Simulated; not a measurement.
# ZrWO4: what a guessed cell relaxes into, part 2 of 3

The task: take a trial cell of ZrWO4 to zero force and stress.

DFT PBE, scalar-relativistic, plane waves, PAW. Earlier steps stand in the parts before.

## 5. Final relaxation

The end of the coarse run is made exact in the group found at a tolerance of 0.06 Å and reduced to its primitive cell.

input.yaml

```yaml
crystal:
  lattice:
    - [0.0, 3.1739525738, 3.1739525738]
    - [3.1739525738, 0.0, 3.1739525738]
    - [3.1739525738, 3.1739525738, 0.0]
  atoms:
    - { symbol: Zr, position: [0.0, 0.0, 0.0] }
    - { symbol: W, position: [0.75, 0.75, 0.75], spin: 0.3 }
    - { symbol: O, position: [0.3752761443, 0.3752761443, 0.3752761443], spin: 0.67 }
    - { symbol: O, position: [0.874171567, 0.3752761443, 0.3752761443], spin: 0.67 }
    - { symbol: O, position: [0.3752761443, 0.3752761443, 0.874171567], spin: 0.67 }
    - { symbol: O, position: [0.3752761443, 0.874171567, 0.3752761443], spin: 0.67 }
basis:
  ecutwfc: 420
kpoints:
  mp_grid: { grid: [10, 10, 10] }
hamiltonian:
  xc: pbe
scf:
  occupations: { method: gaussian, width: 0.1 }
output:
  forces: true
  stress: true
  eigenvalues: true
  populations: true
magnetization:
  spin_polarized: true
relax:
  adjacent_minimum: "off"
  f_tol: 0.01
  max_steps: 80
  cell: { stress_tol: 0.05 }
```

Started as:

```console
$ dft run input.yaml --threads 1 --pin off --max-ram 2560MiB --backend cpu --events-out ev --progress --plain --runs-dir out
```

Output:

```text
Warning: RAYON_NUM_THREADS=1 ignored (pool sized by the plan → 1); use --threads N
Engine: dft, x86_64-unknown-linux-gnu
Pseudopotentials: kind: paw
Pseudopotential: Zr, paw, valence charge 12, recommended cutoff 420 eV (normal), Zr.paw
Pseudopotential: W, paw, valence charge 14, recommended cutoff 420 eV (normal), W.paw
Pseudopotential: O, paw, valence charge 6, recommended cutoff 420 eV (normal), O.paw
Functional definition: PBE
  parameter kappa = 0.804
  parameter beta = 0.06672455060314922
  exchange = pbe_x(kappa = kappa, mu = beta*pi^2/3)
  correlation = pbe_c(beta = beta)
Crystal: 6 atoms, lattice volume = 63.949 Å³
Basis set: ecut = 420 eV, 1243 PW (Γ), exchange–correlation on 64×64×64 points (8 copies of the dense FFT grid, shifted against one another)
Bands: 33, of which v1, the nominal top of the filled ones, is band 25 counted from 1 (24 counted from 0)
Symmetry: 24 space group operations
Space group: F-43m (ITA 216), of the structure as read, at distance tolerance 4.0e-5 Å
Magnetic group: BNS 216.74 (UNI 1576), of the structure as read, at distance tolerance 4.0e-5 Å
k-points: 47 of 1000 (time reversal used)
Non-local potential: Zr, projectors of the file, l = 0: 3, l = 1: 2, l = 2: 2, l = 3: 2
Non-local potential: W, projectors of the file, l = 0: 3, l = 1: 2, l = 2: 2, l = 3: 1
Non-local potential: O, projectors of the file, l = 0: 2, l = 1: 2, l = 2: 1
PAW form: soft (Blöchl's): semilocal exchange-correlation on the pseudo side does not see the compensation charge
PAW one-centre angular grid: Zr, 590 points (default); XC on 64 Gauss nodes
PAW one-centre angular grid: W, 590 points (default); XC on 64 Gauss nodes
PAW one-centre angular grid: O, 110 points (default); XC on 64 Gauss nodes
Initial density: superposition of atomic densities (chi_scale 0.1, normalization cell, long waves kept (reshape's long-wave potential 0.00 eV rms))
Starting moments: Σ|m| = 2.98 μB on 5 of 6 sites
Initial wavefunctions: pseudopotential atomic-orbital guess
Functional: x = pbe(κ = 0.804, μ = 0.2195149727645171), c = pbe(β = 0.06672455060314922)
SCF iter   1: F=—  HF=-16830.308181 eV  |F-HF|=—  |Δ(HF+E_count)|=         —  Δρ=1.02e-1 (↑1.02e-1 ↓8.23e-2)  dr2=3.78e1  dr2_m=1.52e-1  M=1.716 μB ∫|m|=1.807 μB  β_m=0.30  ethr=3.10e-3  ⟨swp⟩=5.5  Hψ=12696  notcnv=0
Mixer restart at iter 1: flushing history
preconditioner: auto → Kerker (q_TF=auto, 2.619 Å⁻¹)  [metal: Δε(μ)=0.021 eV  Ē_g=7.895 eV  σ=0.100 eV  W_gap=0.12  n_scr=14 (ndim 8)  ℏωp=27.1 eV  f_vac=0.000  D(μ)=5.29/eV (n_scr^D=58)]
spin=Collinear: Kerker preconditioning applied to the charge; magnetization (m = ρ↑ − ρ↓) channel mixes plain (no charge-response kernel on spin).
SCF iter   2: F=—  HF=-16824.981382 eV  |F-HF|=—  |Δ(HF+E_count)|=    5.33e0  Δρ=4.76e-2 (↑4.76e-2 ↓3.83e-2)  dr2=8.95e0  dr2_m=1.20e-1  M=1.622 μB ∫|m|=1.731 μB  β_m=0.42  ethr=3.10e-3  ⟨swp⟩=2.7  Hψ=6137  notcnv=0  defer=182
SCF iter   3: F=—  HF=-16823.336782 eV  |F-HF|=—  |Δ(HF+E_count)|=    1.64e0  Δρ=2.31e-2 (↑2.31e-2 ↓2.03e-2)  dr2=5.68e-1  dr2_m=1.10e-1  M=1.825 μB ∫|m|=1.885 μB  β_m=0.71  ethr=3.10e-3  ⟨swp⟩=3.1  Hψ=5889  notcnv=0  defer=180
SCF iter   4: F=—  HF=-16824.962708 eV  |F-HF|=—  |Δ(HF+E_count)|=    1.63e0  Δρ=1.85e-2 (↑1.85e-2 ↓7.53e-3)  dr2=3.52e-1  dr2_m=6.33e-2  M=2.297 μB ∫|m|=2.324 μB  β_m=0.85  ethr=1.14e-3  ⟨swp⟩=2.1  Hψ=5766  notcnv=0  defer=195
SCF iter   5: F=—  HF=-16825.042173 eV  |F-HF|=—  |Δ(HF+E_count)|=   7.95e-2  Δρ=1.01e-2 (↑1.01e-2 ↓3.76e-3)  dr2=5.92e-2  dr2_m=2.34e-2  M=2.486 μB ∫|m|=2.518 μB  β_m=0.93  ethr=7.04e-4  ⟨swp⟩=2.2  Hψ=4655  notcnv=0  defer=198
SCF iter   6: F=—  HF=-16825.066149 eV  |F-HF|=—  |Δ(HF+E_count)|=         —  Δρ=4.36e-3 (↑2.85e-3 ↓4.36e-3)  dr2=2.49e-2  dr2_m=4.79e-3  M=2.831 μB ∫|m|=2.865 μB  β_m=0.93  ethr=1.18e-4  ⟨swp⟩=2.2  Hψ=5831  notcnv=0  defer=201
Mixer restart at iter 6: flushing history
SCF iter   7: F=—  HF=-16825.066601 eV  |F-HF|=—  |Δ(HF+E_count)|=   4.52e-4  Δρ=2.50e-3 (↑2.50e-3 ↓8.79e-4)  dr2=3.80e-3  dr2_m=9.90e-4  M=2.895 μB ∫|m|=2.928 μB  β_m=0.96  ethr=4.97e-5  ⟨swp⟩=2.1  Hψ=5034  notcnv=0  defer=201
SCF iter   8: F=—  HF=-16825.067237 eV  |F-HF|=—  |Δ(HF+E_count)|=   6.36e-4  Δρ=6.38e-4 (↑6.32e-4 ↓6.38e-4)  dr2=6.69e-5  dr2_m=2.14e-4  M=2.932 μB ∫|m|=2.964 μB  β_m=0.98  ethr=7.60e-6  ⟨swp⟩=2.0  Hψ=4723  notcnv=0  defer=201
SCF iter   9: F=—  HF=-16825.067716 eV  |F-HF|=—  |Δ(HF+E_count)|=   4.80e-4  Δρ=3.93e-4 (↑2.96e-4 ↓3.93e-4)  dr2=2.48e-4  dr2_m=4.20e-5  M=2.958 μB ∫|m|=2.989 μB  β_m=0.99  ethr=1.34e-7  ⟨swp⟩=2.0  Hψ=5499  notcnv=0  defer=201
SCF iter  10: F=—  HF=-16825.067748 eV  |F-HF|=—  |Δ(HF+E_count)|=   3.21e-5  Δρ=2.17e-4 (↑2.17e-4 ↓1.89e-4)  dr2=6.12e-5  dr2_m=9.15e-6  M=2.968 μB ∫|m|=2.998 μB  β_m=0.91  ethr=1.34e-7  ⟨swp⟩=2.0  Hψ=5324  notcnv=0  defer=201
SCF iter  11: F=—  HF=-16825.067750 eV  |F-HF|=—  |Δ(HF+E_count)|=   1.85e-6  Δρ=1.15e-4 (↑1.15e-4 ↓9.77e-5)  dr2=2.90e-5  dr2_m=2.21e-6  M=2.973 μB ∫|m|=3.004 μB  β_m=0.96  ethr=1.22e-7  ⟨swp⟩=2.6  Hψ=4713  notcnv=0  defer=201
SCF iter  12: F=—  HF=-16825.067751 eV  |F-HF|=—  |Δ(HF+E_count)|=   4.49e-7  Δρ=3.01e-5 (↑3.01e-5 ↓2.31e-5)  dr2=2.20e-6  dr2_m=4.96e-8  M=2.977 μB ∫|m|=3.007 μB  β_m=0.98  ethr=5.80e-8  ⟨swp⟩=2.3  Hψ=4557  notcnv=0  defer=201
SCF iter  13: F=—  HF=-16825.067751 eV  |F-HF|=—  |Δ(HF+E_count)|=   1.24e-7  Δρ=6.02e-6 (↑6.02e-6 ↓2.75e-6)  dr2=2.43e-8  dr2_m=9.22e-9  M=2.978 μB ∫|m|=3.008 μB  β_m=0.99  ethr=4.39e-9  ⟨swp⟩=2.0  Hψ=4294  notcnv=0  defer=201
SCF iter  14: F=-16825.067751 eV  HF=-16825.067751 eV  |F-HF|=6.64e-9  |Δ(HF+E_count)|=   7.57e-9  Δρ=1.35e-6 (↑1.35e-6 ↓1.04e-6)  dr2=7.19e-9  dr2_m=2.73e-11  M=2.978 μB ∫|m|=3.008 μB  ethr=4.86e-11  ⟨swp⟩=7.7  Hψ=12524  notcnv=0
SCF 1 converged in 14 iterations: F = -16825.067751 eV  dr2 = 7.19e-9
relax step   1: F+E_penalty+E_count = -16825.06775072 eV  Δ(F+E_penalty+E_count) = +0.000e0 eV  max|allowed force component| = 6.006e-3 eV/Å  Δτ_max = 0.0000 Å  P = -0.203 GPa  Ω = 63.949 Å³  (14 SCF iters, dr2 threshold 1.00e-7 eV, accepted)
[... 16 lines left out ...]
relax step   2: F+E_penalty+E_count = -16825.06828691 eV  Δ(F+E_penalty+E_count) = -5.362e-4 eV  max|allowed force component| = 4.518e-4 eV/Å  Δτ_max = 0.0004 Å  P = +0.093 GPa  Ω = 63.846 Å³  energy of the carried Pulay correction = +4.926e-4 eV  (8 SCF iters, dr2 threshold 1.03e-7 eV, accepted)
[... 12 lines left out ...]
relax step   3: F+E_penalty+E_count = -16825.06814371 eV  Δ(F+E_penalty+E_count) = +1.432e-4 eV  max|allowed force component| = 2.578e-4 eV/Å  Δτ_max = 0.0000 Å  P = +0.001 GPa  Ω = 63.878 Å³  energy of the carried Pulay correction = +3.401e-4 eV  (7 SCF iters, dr2 threshold 2.14e-8 eV, accepted)
[... 14 lines left out ...]
relax step   4: F+E_penalty+E_count = -16825.06794204 eV  Δ(F+E_penalty+E_count) = +2.017e-4 eV  max|allowed force component| = 2.606e-4 eV/Å  Δτ_max = 0.0000 Å  P = -0.008 GPa  Ω = 63.878 Å³  stress off target by 8.36e-3 GPa  SCF on the basis re-selected at this cell (its energy is not comparable with the rows above)  (8 SCF iters)
basis re-selected at this cell: Δ(F+E_penalty+E_count) = +2.017e-4 eV, ΔP = -0.009 GPa vs the last step (what re-selecting the basis moved, of the pressure what is left beyond the Pulay correction that the steps carried, after the strain that the cell walked since its last selection, with what the two solves' SCF thresholds leave and, on support functions, any second-order correction that the steps lacked; it is no measure of the basis error at this ecutwfc). The dense FFT grid was sized anew with the basis: this SCF ran on 30×30×30 points, the steps before it on 32×32×32, so part of this shift can come from that change (see relax.cell in the input reference). This SCF's stress stands 8.36e-3 GPa from its target on what of the cell is left free (relax.cell.stress_tol is 5.00e-2 GPa) and its largest allowed force component is 2.61e-4 eV/Å (relax.f_tol is 1.00e-2 eV/Å): within both
SCF converged after 8 iterations
Magnetization: 2.9742 μB (26.4871 up, 23.5129 down)
Absolute magnetization: 3.0043 μB (∫|ρ↑−ρ↓|, with the PAW one-centre terms)
Spin contamination: 0.0235 ħ² per cell (⟨S²⟩ above its minimum at these occupations)
Per-site moments (μB) at R_I (Å): [(0.04180490225450633, 1.085421852953448), (0.2893342048815003, 1.0849315598705418), (0.6248477706714071, 0.9231413687872005), (0.6248477706714065, 0.9231413687872005), (0.6248477706714073, 0.9231413687872009), (0.624847770671407, 0.9231413687872005)]
Free energy (F): -16825.067942 eV
Harris-Foulkes:  -16825.067942 eV  (|F-HF|=1.09e-11)
Internal energy: -16825.043483 eV  (E = F + TS)
E sigma→0 (E₀):  -16825.055713 eV
Entropy (-TS):   -0.024459 eV (-4.076 meV/atom)
Fermi energy:    14.259393 eV
--- Per-component energies (eV) ---
  E_band       = -156.029612
  E_kinetic    = 1469.544450
  E_local      = -2078.549684  (includes V_loc(G=0)·N_el)
  E_nonlocal   = 277.161036
  E_hartree    = 659.005752
  E_xc         = -717.870635
  E_vxc        = -798.731292  (∫ρ·V_xc dr)
  E_paw        = -12144.594437  (= ΣΔE_a)
  E_vpaw       = -343.474759  (= ΣTr[D̂ρ^β])
  E_aug_tail   = 0.009138  (compensation charges beyond the density's cutoff)
  E_ewald      = -4289.749104
  E_smearing   = -0.024459  (= −TS)
  E_closure    = 0.000000  (closes the sum)
  Σ components = -16825.067942   (vs F -16825.067942, Δ=0.00e0)
--- Forces (eV/Å), atoms counted from 1 ---
  atom   1  Zr     0.00000000    -0.00000000    -0.00000000
  atom   2  W     -0.00000000     0.00000000     0.00000000
  atom   3  O      0.00026058     0.00026058     0.00026058
  atom   4  O      0.00026058    -0.00026058    -0.00026058
  atom   5  O     -0.00026058    -0.00026058     0.00026058
  atom   6  O     -0.00026058     0.00026058    -0.00026058
  max |Σ_I F_I| component: 9.54e-18 eV/Å
--- Stress (GPa, compression-positive) ---
       -0.008357       0.000000       0.000000
        0.000000      -0.008357      -0.000000
        0.000000      -0.000000      -0.008357
  P = ⅓ Tr σ = -0.0084 GPa (-0.084 kbar)
--- Band table (eV; the first three rows and the last of 94) ---
  k-point 0 ↑: bands = ["-60.4080", "-34.7962", "-24.6672", "-24.6672", "-24.6672", "-12.8631", "-12.8631", "-12.8631", "-6.4622", "-3.0532", "-3.0532", "-3.0532", "6.6726", "7.9055", "7.9055", "7.9055", "7.9381", "7.9381", "13.3348", "13.3348", "13.3348", "13.4258", "13.4258", "13.4258", "13.6764", "14.1687", "14.1687", "14.1687", "16.1766", "16.1766", "18.5170", "18.5170", "18.5170"]
[... 3 lines left out ...]
--- Relaxed structure (3 steps of the walk, 3 accepted, 1 SCFs on fresh bases) ---
  F+E_penalty+E_count = -16825.06794204 eV   max|allowed force component| = 2.606e-4 eV/Å   (the final SCF, on the basis selected at the relaxed cell)
  cell:  # Å, volume = 63.8777 Å³
    - [-4.0762976263164716e-34, 3.1727788673180206, 3.1727788673180206]
    - [3.1727788673180206, -1.605042190362111e-33, 3.1727788673180206]
    - [3.1727788673180206, 3.1727788673180206, -2.8279314782570526e-33]
  atoms:
    - { symbol: Zr, position: [2.3133204615041652e-17, 2.312875678053269e-17, 2.3128400953771976e-17] }
    - { symbol: W, position: [0.7500000000000001, 0.7500000000000001, 0.7500000000000001] }
    - { symbol: O, position: [0.37531061949908484, 0.37531061949908484, 0.37531061949908484] }
    - { symbol: O, position: [0.8740681415027457, 0.37531061949908484, 0.37531061949908473] }
    - { symbol: O, position: [0.37531061949908484, 0.37531061949908484, 0.8740681415027457] }
    - { symbol: O, position: [0.37531061949908484, 0.8740681415027457, 0.37531061949908473] }
--- Löwdin populations: 6 sites ---
  site symbol       q [e]    m [muB]
     0     Zr     11.1024     0.0250
     1      W     12.9906     0.3420
     2      O      6.4220     0.6528
     3      O      6.4220     0.6528
     4      O      6.4220     0.6528
     5      O      6.4220     0.6528
  spilling = 0.004377 (of n_electrons = 50.000000)
```

Wall time 59 s (1 thread of Intel Xeon 6975P-C (Granite Rapids), shared host); peak memory 0.53 GiB.

The steps of the relaxation:

| step | energy from step 1 (eV/cell) | largest force component (eV/Å) | pressure (GPa) | volume (Å³) |
| --- | --- | --- | --- | --- |
| 1 | 0.0000 | 0.0060 | -0.20 | 63.95 |
| 2 | -0.0005 | 0.0005 | 0.09 | 63.85 |
| 3 | -0.0004 | 0.0003 | 0.00 | 63.88 |
| 4 | -0.0002 | 0.0003 | -0.01 | 63.88 |

Step 1 is the start. Step 4 repeats the geometry before it on a plane-wave basis chosen anew for that cell, so its energy need not be comparable with the rows above.

Lengths and angles in the start's conventional setting:

|  | before | after | change |
| --- | --- | --- | --- |
| a (Å) | 6.348 | 6.346 | 0.0 % |
| b (Å) | 6.348 | 6.346 | 0.0 % |
| c (Å) | 6.348 | 6.346 | 0.0 % |
| volume (Å³/atom) | 10.66 | 10.65 | -0.1 % |
| shortest distance (Å) | 2.239 | 2.238 | -0.1 % |
| space group (0.01 Å) | F-43m | F-43m | same |

Forces and stress were held to the start's 24 operations: a distortion of lower symmetry was not tested.

By site:

```csv
atom,moment in the atom's sphere (μB),Löwdin electrons
Zr1,0.04,11.10
W2,0.29,12.99
O3,0.62,6.42
O4,0.62,6.42
O5,0.62,6.42
O6,0.62,6.42
```

The Löwdin counts miss 0.22 of the 50 electrons, which the atomic orbitals do not span, so they are no charges.

(Continued in part 3 of 3.)
